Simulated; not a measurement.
A first try at a projected density of states of In₃Te₄, space group R-3m, using the program through its Python package.

Input file `in3te4.xyz`:
```text
7
Lattice="2.17028795 1.25301633 13.84642627 -2.17028795 1.25301633 13.84642627 0.0 -2.50603266 13.84642627" Properties=species:S:1:pos:R:3 pbc="T T T"
In    0.00000000    0.00000000    0.00000000
In   -0.00000000   -0.00000000   17.72202714
In   -0.00000000   -0.00000000   23.81725168
Te    0.00000000   -0.00000000    5.34892985
Te    0.00000000   -0.00000000   36.19034896
Te   -0.00000000   -0.00000000   12.07160520
Te    0.00000000   -0.00000000   29.46767362
```

`run_pdos.py`:
```python
import dft as az
import matplotlib.pyplot as plt
import numpy as np

cell = az.Crystal.from_extxyz('in3te4.xyz')

calc = (
    cell.calculation()
    .functional('PBEsol')
    .basis(18 * az.Ha)
    .occupations(az.OccupationsMethod.GAUSSIAN, width=0.05)
    .density_of_states(projected=True, method='smearing', broadening_width=0.15, energy_step=0.1)
)
res = calc.run(threads=1)
summary = res.report

dos = res.density_of_states()
energy = np.asarray(dos.energies_ev) - dos.fermi_ev
curves = {}
for site in res.projected_density_of_states().sites:
    for shell in site.shells:
        weight = sum(np.sum(curve.g_bin_mean_per_ev, axis=0) for curve in shell.curves)
        name = f'{site.species} {shell.label}'
        curves[name] = curves.get(name, 0) + weight

window = (energy > -8) & (energy < 4)
fig, ax = plt.subplots(figsize=(5.5, 3.5))
for name, g in curves.items():
    if g[window].max() > 0.05:
        ax.plot(energy[window], g[window], label=name, lw=1)
        print(f'{name:8s} peak {g[window].max():7.3f} states/eV at {energy[window][g[window].argmax()]:6.2f} eV')
ax.set(xlabel='E - E_F (eV)', ylabel='states/eV')
ax.legend(fontsize=7)
fig.tight_layout()
fig.savefig('pdos.png', dpi=100)
```

```console
$ python run_pdos.py
Traceback (most recent call last):
  File "run_pdos.py", line 14, in <module>
    res = calc.run(threads=1)
  ...
dft.errors.InputError: no k-points: add .kpoints(mesh), or .kpoints with spacing=, density= or length=, or points= for k-points listed one by one  [kpoints.mp_grid]
$ echo $?
1
```
(Library frames cut from the traceback.)

Find the fault and give the corrected script.

The fault: the k-points aren't stated. The correction:

```diff
--- before
+++ after
@@ -10,3 +10,5 @@
     .basis(18 * az.Ha)
+    .kpoints(density=3.1)
     .occupations(az.OccupationsMethod.GAUSSIAN, width=0.05)
+    .scf(extra_bands=20)
     .density_of_states(projected=True, method='smearing', broadening_width=0.15, energy_step=0.1)
```

After the fix:

`python run_pdos.py` gives:
```text
In 5S    peak   2.766 states/eV at  -5.62 eV
In 5P    peak   5.264 states/eV at   3.48 eV
Te 5S    peak   0.542 states/eV at   3.48 eV
Te 5P    peak   6.280 states/eV at  -1.52 eV
```

Notes:
- Peaks are the largest values inside the energy window taken; deeper bands lie outside it.
- The structure comes from a database of computed cells and needn't be a stable or known phase.
- Curves are summed over the cell's atoms. Only shells that the potentials hold have channels, so projections don't add up to the total, least of all where a shell is missing (p of most metals); heights and places of peaks move with the mesh.
- The computed bands are complete only to about 8.0 eV above the Fermi level; beyond that the density of states is undercounted.
- Wall time of the script: 41 s on 1 thread of Arm Neoverse V2, on a shared host, peak memory 0.85 GiB.
